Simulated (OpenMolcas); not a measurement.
# Ho⁴⁺: CASSCF and CASPT2 terms and fine-structure levels, part 3 of 4

Wanted: the level scheme of Ho⁴⁺ from active-space wave functions, then second-order correlation under several settings.

OpenMolcas 26.06; ANO-RCC-VQZP, DKH2, active space 9 electrons in 7 orbitals (4f), orbitals: ground spin, each parity.

## (8) CASPT2: IPEA 0, sigma2 regulariser 0.3 (closed shells correlated: none), extended multistate

File a.inp:

```
>>> COPY JOB001 $Project.JobIph
&CASPT2
XMultistate=21 1 2 3 4 5 6 7 8 9 10 11 12 13 14 15 16 17 18 19 20 21
Frozen=15 12
IPEA=0.0
Sig2=0.3
MaxIter=60
WThr=0.0 0.3 0.05
PrWF=0.5
NoMix
>>> COPY JOB002 $Project.JobIph
&CASPT2
XMultistate=108 1 2 3 4 5 6 7 8 9 10 11 12 13 14 15 16 17 18 19 20 21
22 23 24 25 26 27 28 29 30 31 32 33 34 35 36 37 38 39 40 41 42 43 44 45
46 47 48 49 50 51 52 53 54 55 56 57 58 59 60 61 62 63 64 65 66 67 68 69
70 71 72 73 74 75 76 77 78 79 80 81 82 83 84 85 86 87 88 89 90 91 92 93
94 95 96 97 98 99 100 101 102 103 104 105 106 107 108
Frozen=15 12
IPEA=0.0
Sig2=0.3
MaxIter=60
WThr=0.0 0.3 0.05
PrWF=0.5
NoMix
>>> COPY JOB003 $Project.JobIph
&CASPT2
XMultistate=63 1 2 3 4 5 6 7 8 9 10 11 12 13 14 15 16 17 18 19 20 21 22
23 24 25 26 27 28 29 30 31 32 33 34 35 36 37 38 39 40 41 42 43 44 45 46
47 48 49 50 51 52 53 54 55 56 57 58 59 60 61 62 63
Frozen=15 12
IPEA=0.0
Sig2=0.3
MaxIter=60
WThr=0.0 0.3 0.05
PrWF=0.5
NoMix
```

Started as:

```sh
$ OMP_NUM_THREADS=1 MOLCAS_MEM=2252 MOLCAS_PROJECT=a pymolcas a.inp > a.log
```

What it wrote:

```text
Orbital specifications:
      -----------------------

      Symmetry species                           1   2
                                                ag  au
      Frozen orbitals                           15  12
      Inactive orbitals                          0   0
      Active orbitals                            0   7
      Secondary orbitals                        51  55
      Deleted orbitals                           0   0
      Number of basis functions                 66  74
Type of calculation                        XMS-CASPT2
      Fock operator                              state-average
      IPEA shift                                 0.00
      Real shift                                 0.00
      Imaginary shift                            0.00
      Sigma^2 regularizer                        0.30
      The input orbitals will be transformed to quasi-canonical
      The input states will be rotated to diagonalize the Fock operator
Reference energy:      -12602.1418691238
      E2 (Non-variational):      -0.2737920091
      Shift correction:          -0.0000000048
      E2 (Variational):          -0.2737920139
      Total energy:          -12602.4156611377
      Residual norm:              0.0000000979
      Reference weight:           0.97395
      Contributions to the CASPT2 correlation energy
      Active & Virtual Only:         -0.2737920091
      One Inactive Excited:           0.0000000000
      Two Inactive Excited:           0.0000000000
Reference energy:      -12602.1418691238
      E2 (Non-variational):      -0.2820722947
      Shift correction:          -0.0000000051
      E2 (Variational):          -0.2820722998
      Total energy:          -12602.4239414236
      Residual norm:              0.0000000996
      Reference weight:           0.97264
      Contributions to the CASPT2 correlation energy
      Active & Virtual Only:         -0.2820722947
      One Inactive Excited:           0.0000000000
      Two Inactive Excited:           0.0000000000
::    XMS-CASPT2 Root  1     Total energy: -12602.41413963
::    XMS-CASPT2 Root  2     Total energy: -12602.41413931
::    XMS-CASPT2 Root  3     Total energy: -12602.41412381
::    XMS-CASPT2 Root  4     Total energy: -12602.41412017
::    XMS-CASPT2 Root  5     Total energy: -12602.41411454
::    XMS-CASPT2 Root  6     Total energy: -12602.41410995
::    XMS-CASPT2 Root  7     Total energy: -12602.41409683
::    XMS-CASPT2 Root  8     Total energy: -12602.41409173
::    XMS-CASPT2 Root  9     Total energy: -12602.41405194
::    XMS-CASPT2 Root 10     Total energy: -12602.41404687
::    XMS-CASPT2 Root 11     Total energy: -12602.41403446
::    XMS-CASPT2 Root 12     Total energy: -12602.38169329
::    XMS-CASPT2 Root 13     Total energy: -12602.38168925
::    XMS-CASPT2 Root 14     Total energy: -12602.38164852
::    XMS-CASPT2 Root 15     Total energy: -12602.38164202
::    XMS-CASPT2 Root 16     Total energy: -12602.38156969
::    XMS-CASPT2 Root 17     Total energy: -12602.38156686
::    XMS-CASPT2 Root 18     Total energy: -12602.38154966
::    XMS-CASPT2 Root 19     Total energy: -12602.26146287
::    XMS-CASPT2 Root 20     Total energy: -12602.26146069
::    XMS-CASPT2 Root 21     Total energy: -12602.26138662
Orbital specifications:
      -----------------------

      Symmetry species                           1   2
                                                ag  au
      Frozen orbitals                           15  12
      Inactive orbitals                          0   0
      Active orbitals                            0   7
      Secondary orbitals                        51  55
      Deleted orbitals                           0   0
      Number of basis functions                 66  74
Type of calculation                        XMS-CASPT2
      Fock operator                              state-average
      IPEA shift                                 0.00
      Real shift                                 0.00
      Imaginary shift                            0.00
      Sigma^2 regularizer                        0.30
      The input orbitals will be transformed to quasi-canonical
      The input states will be rotated to diagonalize the Fock operator
Reference energy:      -12602.0182740234
      E2 (Non-variational):      -0.2801222713
      Shift correction:          -0.0000000049
      E2 (Variational):          -0.2801222761
      Total energy:          -12602.2983962995
      Residual norm:              0.0000000982
      Reference weight:           0.97406
      Contributions to the CASPT2 correlation energy
      Active & Virtual Only:         -0.2801222713
      One Inactive Excited:           0.0000000000
      Two Inactive Excited:           0.0000000000
Reference energy:      -12602.0182740234
      E2 (Non-variational):      -0.2780031839
      Shift correction:          -0.0000000048
      E2 (Variational):          -0.2780031888
      Total energy:          -12602.2962772121
      Residual norm:              0.0000000978
      Reference weight:           0.97433
      Contributions to the CASPT2 correlation energy
      Active & Virtual Only:         -0.2780031839
      One Inactive Excited:           0.0000000000
      Two Inactive Excited:           0.0000000000
::    XMS-CASPT2 Root  1     Total energy: -12602.29581735
::    XMS-CASPT2 Root  2     Total energy: -12602.29580854
::    XMS-CASPT2 Root  3     Total energy: -12602.29580340
::    XMS-CASPT2 Root  4     Total energy: -12602.29580149
::    XMS-CASPT2 Root  5     Total energy: -12602.29579564
::    XMS-CASPT2 Root  6     Total energy: -12602.29579243
::    XMS-CASPT2 Root  7     Total energy: -12602.29579093
::    XMS-CASPT2 Root  8     Total energy: -12602.29474983
::    XMS-CASPT2 Root  9     Total energy: -12602.29474352
::    XMS-CASPT2 Root 10     Total energy: -12602.29470119
::    XMS-CASPT2 Root 11     Total energy: -12602.29469595
::    XMS-CASPT2 Root 12     Total energy: -12602.29469465
::    XMS-CASPT2 Root 13     Total energy: -12602.29469031
::    XMS-CASPT2 Root 14     Total energy: -12602.29468703
::    XMS-CASPT2 Root 15     Total energy: -12602.29468628
::    XMS-CASPT2 Root 16     Total energy: -12602.29468338
::    XMS-CASPT2 Root 17     Total energy: -12602.29468212
::    XMS-CASPT2 Root 18     Total energy: -12602.29468048
::    XMS-CASPT2 Root 19     Total energy: -12602.29467477
::    XMS-CASPT2 Root 20     Total energy: -12602.29467065
::    XMS-CASPT2 Root 21     Total energy: -12602.29063359
::    XMS-CASPT2 Root 22     Total energy: -12602.29063223
::    XMS-CASPT2 Root 23     Total energy: -12602.29062824
::    XMS-CASPT2 Root 24     Total energy: -12602.29062327
::    XMS-CASPT2 Root 25     Total energy: -12602.29061947
::    XMS-CASPT2 Root 26     Total energy: -12602.29061620
::    XMS-CASPT2 Root 27     Total energy: -12602.29061430
::    XMS-CASPT2 Root 28     Total energy: -12602.29061089
::    XMS-CASPT2 Root 29     Total energy: -12602.29060849
::    XMS-CASPT2 Root 30     Total energy: -12602.28559207
Orbital specifications:
      -----------------------

      Symmetry species                           1   2
                                                ag  au
      Frozen orbitals                           15  12
      Inactive orbitals                          0   0
      Active orbitals                            0   7
      Secondary orbitals                        51  55
      Deleted orbitals                           0   0
      Number of basis functions                 66  74
Type of calculation                        XMS-CASPT2
      Fock operator                              state-average
      IPEA shift                                 0.00
      Real shift                                 0.00
      Imaginary shift                            0.00
      Sigma^2 regularizer                        0.30
      The input orbitals will be transformed to quasi-canonical
      The input states will be rotated to diagonalize the Fock operator
Reference energy:      -12601.9562523731
      E2 (Non-variational):      -0.2767058788
      Shift correction:          -0.0000000048
      E2 (Variational):          -0.2767058835
      Total energy:          -12602.2329582567
      Residual norm:              0.0000000980
      Reference weight:           0.97473
      Contributions to the CASPT2 correlation energy
      Active & Virtual Only:         -0.2767058788
      One Inactive Excited:           0.0000000000
      Two Inactive Excited:           0.0000000000
Reference energy:      -12601.9562523731
      E2 (Non-variational):      -0.2764355280
      Shift correction:          -0.0000000048
      E2 (Variational):          -0.2764355328
      Total energy:          -12602.2326879059
      Residual norm:              0.0000000979
      Reference weight:           0.97477
      Contributions to the CASPT2 correlation energy
      Active & Virtual Only:         -0.2764355280
      One Inactive Excited:           0.0000000000
      Two Inactive Excited:           0.0000000000
::    XMS-CASPT2 Root  1     Total energy: -12602.23121243
::    XMS-CASPT2 Root  2     Total energy: -12602.23121025
::    XMS-CASPT2 Root  3     Total energy: -12602.23120780
::    XMS-CASPT2 Root  4     Total energy: -12602.23120550
::    XMS-CASPT2 Root  5     Total energy: -12602.23120473
::    XMS-CASPT2 Root  6     Total energy: -12602.23120165
::    XMS-CASPT2 Root  7     Total energy: -12602.23120027
::    XMS-CASPT2 Root  8     Total energy: -12602.23119980
::    XMS-CASPT2 Root  9     Total energy: -12602.23119908
::    XMS-CASPT2 Root 10     Total energy: -12602.23119573
::    XMS-CASPT2 Root 11     Total energy: -12602.23119512
::    XMS-CASPT2 Root 12     Total energy: -12602.23119326
::    XMS-CASPT2 Root 13     Total energy: -12602.23119206
::    XMS-CASPT2 Root 14     Total energy: -12602.23118662
::    XMS-CASPT2 Root 15     Total energy: -12602.23118498
::    XMS-CASPT2 Root 16     Total energy: -12602.23118146
::    XMS-CASPT2 Root 17     Total energy: -12602.23118096
::    XMS-CASPT2 Root 18     Total energy: -12602.22625557
::    XMS-CASPT2 Root 19     Total energy: -12602.22625330
::    XMS-CASPT2 Root 20     Total energy: -12602.22625102
::    XMS-CASPT2 Root 21     Total energy: -12602.22625000
::    XMS-CASPT2 Root 22     Total energy: -12602.22624849
::    XMS-CASPT2 Root 23     Total energy: -12602.22624625
::    XMS-CASPT2 Root 24     Total energy: -12602.22624307
::    XMS-CASPT2 Root 25     Total energy: -12602.22624275
::    XMS-CASPT2 Root 26     Total energy: -12602.22624168
::    XMS-CASPT2 Root 27     Total energy: -12602.22624087
::    XMS-CASPT2 Root 28     Total energy: -12602.22623937
::    XMS-CASPT2 Root 29     Total energy: -12602.22623765
::    XMS-CASPT2 Root 30     Total energy: -12602.22623620
```

Time for this run: 4.8 min (1 thread of Arm Neoverse V2, shared host).

XMS-CASPT2: lowest energy less the reference's lowest, -0.2722 hartree; reference weights 0.972 to 0.975.

Levels with spin-orbit coupling, from the RASSI matrix with the averaged CASPT2 term energies on its diagonal:

```tsv
Configuration	Term	J	E (cm⁻¹)	g	Leading %	Second
4f⁹	⁶H°	15/2	0.0	1.326	94	6 ⁴I°
4f⁹	⁶H°	13/2	4230	1.277	96	3 ⁴I°
4f⁹	⁶H°	11/2	7160	1.205	94	2 ⁴G°(1)
4f⁹	⁶H°	9/2	9440	1.074	94	4 ⁴G°(1)
4f⁹	⁶F°	11/2	10040	1.445	95	3 ⁴G°(2)
4f⁹	⁶H°	7/2	11200	0.835	93	6 ⁴G°(1)
4f⁹	⁶F°	9/2	11700	1.421	89	10 ⁴F°
4f⁹	⁶H°	5/2	12560	0.306	93	7 ⁴G°(1)
4f⁹	⁶F°	7/2	14030	1.384	91	7 ⁴F°
4f⁹	⁶F°	5/2	15780	1.307	93	4 ⁴D°
4f⁹	⁶F°	3/2	16710	1.073	91	7 ⁴D°
4f⁹	⁶F°	1/2	17170	-0.600	90	9 ⁴D°
4f⁹	⁴F°	9/2	26470	1.306	71	18 ⁴G°(1)
4f⁹	⁴I°	15/2	26580	1.141	56	17 ²K°
4f⁹	⁴G°(1)	11/2	28960	1.265	92	2 ⁴H°
4f⁹	⁴M°	21/2	30990	1.138	94	6 ²N°
4f⁹	⁴I°	13/2	31070	1.077	73	15 ⁴K°
4f⁹	⁴K°	17/2	31520	1.100	47	23 ⁴L°
4f⁹	⁴F°	7/2	31650	1.207	64	19 ⁴G°(1)
4f⁹	⁴M°	19/2	32860	1.092	70	28 ⁴L°
4f⁹	⁴P°	3/2	34600	1.477	33	30 ⁴D°
4f⁹	⁴M°	15/2	34630	0.939	49	18 ⁴I°
4f⁹	⁴I°	11/2	34710	0.955	84	11 ⁴K°
4f⁹	⁴F°	5/2	35610	1.128	44	27 ⁴D°
```

(Continued in part 4 of 4.)
